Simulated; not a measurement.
# LiGa: response to strain

Aim: deform LiGa (zz strain of -2 %) and compute stress, forces and field gradients with LAPW, PAW and all-electron datasets made for the crystal.

Program: an electronic-structure code. Level of theory: DFT PBEsol, scalar-relativistic. These are calculated values, not measurements.

## (1) The structure to begin with

It takes space group Fd-3m (No. 227, cubic). Conventional cell: a = 6.169 Å, b = 6.169 Å, c = 6.169 Å, α = 90.00°, β = 90.00°, γ = 90.00°. Around Li (site symmetry -43m) lie 4 Ga at 2.67 Å and 4 Li at 2.67 Å. Around Ga (site symmetry -43m) lie 4 Li at 2.67 Å and 4 Ga at 2.67 Å.

As a file:

```
CELL_PARAMETERS angstrom
0.00000 3.08450 3.08450
3.08450 0.00000 3.08450
3.08450 3.08450 0.00000
ATOMIC_POSITIONS crystal
Li 0.00000 0.00000 0.00000
Li 0.25000 0.25000 0.25000
Ga 0.50000 0.50000 0.50000
Ga 0.75000 0.75000 0.75000
```

Atoms are numbered in the order of the input: Li1, Li2, Ga3, Ga4.

## (2) The deformed structure

Space group Fd-3m before, I4_1/amd after.

## (3) All-electron LAPW

File input.yaml:

```yaml
crystal:
  lattice:
    - [0.0, 3.0845, 3.02281]
    - [3.0845, 0.0, 3.02281]
    - [3.0845, 3.0845, 0.0]
  atoms:
    - { symbol: Li, position: [0.0, 0.0, 0.0] }
    - { symbol: Li, position: [0.25, 0.25, 0.25] }
    - { symbol: Ga, position: [0.5, 0.5, 0.5] }
    - { symbol: Ga, position: [0.75, 0.75, 0.75] }
kpoints:
  mp_grid: { grid: [12, 12, 12] }
  band_path:
    path:
      - [0.0, 0.0, 0.0]
      - [0.0, 0.5, 0.5]
      - [0.25, 0.75, 0.5]
      - [0.0, 0.5, 0.0]
      - [0.0, 0.0, 0.0]
      - [0.5, 0.5, 0.0]
      - [0.3801541025, 0.6198458975, 0.0]
      - [-0.3801541025, 0.3801541025, 0.0]
      - [0.0, 0.0, 0.0]
    npoints: 5
scf:
  occupations: { method: fermi_dirac, width: 0.05 }
hamiltonian:
  xc: pbesol
  pseudopotentials: { kind: all_electron, lapw: { basis_error: 0.0005 } }
output:
  forces: true
  stress: true
  eigenvalues: true
```

Run with:

```bash
dft run input.yaml --threads 1 --pin off --max-ram 4096MiB --backend cpu --events-out ev --progress --plain --runs-dir out
```

The log of the run (excerpt; [...] marks lines left out):

```text
LAPW: plane waves up to 8.659 Å⁻¹, error target 5.0e-4 eV per atom; small_component_spin mean_spin; Li in spheres of 1.327 Å, 3 of its electrons in bands, Dirac shells []; Ga in spheres of 1.327 Å, 21 of its electrons in bands, Dirac shells []
[...]
Pseudopotentials: kind: all_electron
Pseudopotential: Li, LAPW, valence charge 3, Koelling and Harmon's equation, gaussian nucleus
Pseudopotential: Ga, LAPW, valence charge 21, Koelling and Harmon's equation, gaussian nucleus
Functional definition: PBEsol
[...]
Crystal: 4 atoms, lattice volume = 57.519 Å³
Basis set: ecut = 285.68292586873 eV, 629 PW (Γ), FFT grids on a1, a2, −a2+a3, exchange–correlation at level 2
Bands: 29, of which v1, the nominal top of the filled ones, is band 24 counted from 1 (23 counted from 0)
Symmetry: 16 space group operations
Space group: I41/amd (ITA 141), of the structure as read, at distance tolerance 3.9e-5 Å
k-points: 163 of 1728
[...]
SCF iter   1: F=—  HF=-106127.681753 eV  |F-HF|=—  |Δ(HF+E_count)|=         —  Δρ=1.32e-2  dr2=5.60e-2  ethr=1.17e-4  ⟨swp⟩=3.0  Hψ=32391  notcnv=0
[...]
the basis was enlarged: its passes take 151.1 KiB over the memory plan, 1 of 1 planned eigensolver slots
[...]
SCF iter   8: F=-106127.460793 eV  HF=-106127.460793 eV  |F-HF|=1.94e-8  |Δ(HF+E_count)|=   6.38e-7  Δρ=8.00e-6  dr2=4.88e-8  ethr=2.70e-9  ⟨swp⟩=2.1  Hψ=13294  notcnv=0
[...]
NSCF: frozen V_eff on 41 k-points
SCF converged after 8 iterations
Free energy (F): -106127.460793 eV
[...]
E sigma→0 (E₀):  -106127.458160 eV
Entropy (-TS):   -0.005266 eV (-1.317 meV/atom)
Fermi energy:    9.910588 eV
[...]
--- Forces (eV/Å), atoms counted from 1 ---
  atom   1  Li    -0.00000000     0.00000000     0.00000000
  atom   2  Li     0.00000000     0.00000000     0.00000000
  atom   3  Ga     0.00000000     0.00000000     0.00000000
  atom   4  Ga     0.00000000     0.00000000     0.00000000
[...]
--- Stress (GPa, compression-positive) ---
        0.520371       0.000000       0.000000
        0.000000       0.520371       0.000000
        0.000000       0.000000       1.015213
  P = ⅓ Tr σ = 0.6853 GPa (6.853 kbar)
--- Band table (eV; the first three rows and the last of 163) ---
[...]
```

Run time: 1.7 min. Hardware: 1 thread of Intel Xeon Platinum 8259CL at 2.50GHz (Skylake/Cascade Lake), shared host; peak memory 1 GiB.

This run gives: pressure 0.69 GPa; no gap.

## (4) PAW on the default files

File input.yaml:

```yaml
crystal:
  lattice:
    - [0.0, 3.0845, 3.02281]
    - [3.0845, 0.0, 3.02281]
    - [3.0845, 3.0845, 0.0]
  atoms:
    - { symbol: Li, position: [0.0, 0.0, 0.0] }
    - { symbol: Li, position: [0.25, 0.25, 0.25] }
    - { symbol: Ga, position: [0.5, 0.5, 0.5] }
    - { symbol: Ga, position: [0.75, 0.75, 0.75] }
kpoints:
  mp_grid: { grid: [12, 12, 12] }
scf:
  occupations: { method: fermi_dirac, width: 0.05 }
hamiltonian:
  xc: pbesol
  pseudopotentials: { kind: paw }
output:
  forces: true
  stress: true
  eigenvalues: true
  efg: { contact_densities: true }
```

Run with:

```bash
dft run input.yaml --threads 1 --pin off --max-ram 4096MiB --backend cpu --events-out ev --progress --plain --runs-dir out
```

The log of the run (excerpt; [...] marks lines left out):

```text
[...]
Pseudopotentials: kind: paw
Pseudopotential: Li, paw, valence charge 3, recommended cutoff 420 eV (normal)
Pseudopotential: Ga, paw, valence charge 13, recommended cutoff 420 eV (normal)
[... 1 set-up line as earlier in the session ...]
[...]
Crystal: 4 atoms, lattice volume = 57.519 Å³
Basis set: ecut = 420 eV, 1115 PW (Γ), exchange–correlation on 60×60×60 points (8 copies of the dense FFT grid, shifted against one another)
Bands: 20, of which v1, the nominal top of the filled ones, is band 16 counted from 1 (15 counted from 0)
[... 2 set-up lines as earlier in the session ...]
k-points: 163 of 1728
[...]
SCF iter   1: F=—  HF=-7893.769856 eV  |F-HF|=—  |Δ(HF+E_count)|=         —  Δρ=3.37e-3  dr2=2.22e-3  ethr=1.77e-3  ⟨swp⟩=5.5  Hψ=14151  notcnv=0
[...]
  P = ⅓ Tr σ = 0.6787 GPa (6.787 kbar)
--- PAW observables at the nuclei: V_zz in 10²¹ V/m², potentials from the cell's mean, atoms counted from 1 ---
  atom   1  Li V_zz =    -0.006494   η = 0.0000   by run symmetry: allowed
            electrostatic potential = -169.057478 V   contact ρ = 93.032631 e/Å³
  atom   2  Li V_zz =    -0.006494   η = 0.0000   by run symmetry: allowed
            electrostatic potential = -169.057478 V   contact ρ = 93.032631 e/Å³
  atom   3  Ga V_zz =    -0.411189   η = 0.0000   by run symmetry: allowed
            electrostatic potential = -4130.517135 V   contact ρ = 187053.952923 e/Å³
  atom   4  Ga V_zz =    -0.411189   η = 0.0000   by run symmetry: allowed
            electrostatic potential = -4130.517135 V   contact ρ = 187053.952923 e/Å³
--- Band table (eV; the first three rows and the last of 163) ---
  k-point 0: bands = ["-38.0738", "-38.0136", "-6.9882", "-6.9792", "-6.9792", "-6.9617", "-6.9542", "-6.7281", "-6.7281", "-6.7221", "-6.6736", "-6.6715", "-2.0501", "9.0854", "9.0854", "9.0954", "9.3772", "9.5456", "9.6516", "9.6516"]
[...]
```

It took 11 s on 1 thread of Intel Xeon Platinum 8259CL at 2.50GHz (Skylake/Cascade Lake), shared host; peak memory 0.52 GiB.

In short: pressure 0.68 GPa; no gap; Vzz Li1 -0.01 (η = 0.00), Ga3 -0.41 (η = 0.00) (10²¹ V/m²).

## (5) Datasets made for this crystal

Edit input.yaml of step 4 so:

```diff
@@ -16,3 +16,3 @@
   xc: pbesol
-  pseudopotentials: { kind: paw }
+  pseudopotentials: { kind: all_electron, datasets: crystal }
 output:
```

Run with:

```bash
dft run input.yaml --threads 1 --pin off --max-ram 4096MiB --backend cpu --events-out ev --progress --plain --runs-dir out
```

The log of the run (excerpt; [...] marks lines left out):

```text
[...]
band count auto-derived: 19 (N_el = 28.0; filled up to band 14; 18 by the electrons, moments and atoms)
[...]
[... 1 set-up line as earlier in the session ...]
Pseudopotential: Li, paw, valence charge 3, recommended cutoff 260 eV (normal), Koelling and Harmon's equation, gaussian nucleus
Pseudopotential: Ga, paw, valence charge 13, recommended cutoff 260 eV (normal), Koelling and Harmon's equation, gaussian nucleus
[... 1 set-up line as earlier in the session ...]
[...]
Crystal: 4 atoms, lattice volume = 57.519 Å³
Basis set: ecut = 260 eV, 535 PW (Γ), exchange–correlation on 48×48×48 points (8 copies of the dense FFT grid, shifted against one another)
Bands: 19, of which v1, the nominal top of the filled ones, is band 14 counted from 1 (13 counted from 0)
[... 2 set-up lines as earlier in the session ...]
k-points: 163 of 1728
[...]
  It holds what live shells' own plane waves past their cutoff add
--- PAW observables at the nuclei: V_zz in 10²¹ V/m², potentials from the cell's mean, atoms counted from 1 ---
  atom   1  Li V_zz =    -0.010311   η = 0.0000   by run symmetry: allowed
            electrostatic potential = -168.839620 V   contact ρ = 93.038600 e/Å³
  atom   2  Li V_zz =    -0.010311   η = 0.0000   by run symmetry: allowed
            electrostatic potential = -168.839620 V   contact ρ = 93.038600 e/Å³
  atom   3  Ga V_zz =    -0.406391   η = 0.0000   by run symmetry: allowed
            electrostatic potential = -4128.918971 V   contact ρ = 187121.961381 e/Å³
  atom   4  Ga V_zz =    -0.406391   η = 0.0000   by run symmetry: allowed
            electrostatic potential = -4128.918971 V   contact ρ = 187121.961381 e/Å³
--- Band table (eV; the first three rows and the last of 163) ---
  k-point 0: bands = ["-5.7036", "-5.6949", "-5.6949", "-5.6773", "-5.6701", "-5.4434", "-5.4434", "-5.4372", "-5.3889", "-5.3866", "-0.7782", "10.3567", "10.3567", "10.3668", "10.6513", "10.8175", "10.9235"]
[...]
```

Run time: 34 s. Hardware: 1 thread of Intel Xeon Platinum 8259CL at 2.50GHz (Skylake/Cascade Lake), shared host; peak memory 0.81 GiB.

In short: pressure 0.69 GPa; no gap; Vzz Li1 -0.01 (η = 0.00), Ga3 -0.41 (η = 0.00) (10²¹ V/m²).

## (6) Side by side

Stress (GPa, compression positive):

| method | xx | yy | zz | yz | xz | xy |
| --- | --- | --- | --- | --- | --- | --- |
| LAPW | 0.52 | 0.52 | 1.02 | 0.00 | 0.00 | 0.00 |
| PAW | 0.51 | 0.51 | 1.01 | 0.00 | 0.00 | 0.00 |
| crystal datasets | 0.52 | 0.52 | 1.02 | 0.00 | 0.00 | 0.00 |

| method | pressure (GPa) | Vzz Li1 (10²¹ V/m²) | Vzz Ga3 (10²¹ V/m²) | SCF cycles, by the record's count |
| --- | --- | --- | --- | --- |
| LAPW | 0.69 | – | – | 8 |
| PAW | 0.68 | -0.01 | -0.41 | 7 |
| crystal datasets | 0.69 | -0.01 | -0.41 | 8 |

## (7) Summary of results

| quantity | value |
| --- | --- |
| pressure | LAPW 0.69, PAW 0.68, crystal datasets 0.69 GPa |
| largest shear or deviatoric stress (LAPW) | 0.33 GPa |

What this shows: The largest part of the stress beyond the pressure is 0.33 GPa in size, in the zz component; the atoms are carried along and not relaxed. No run of the undeformed cell stands beside it, so pressure and stress hold what the given cell had before the change, as far as its symmetry allows. PAW: stress within 0.01 GPa of LAPW. Crystal datasets: stress within 0.01 GPa of LAPW.
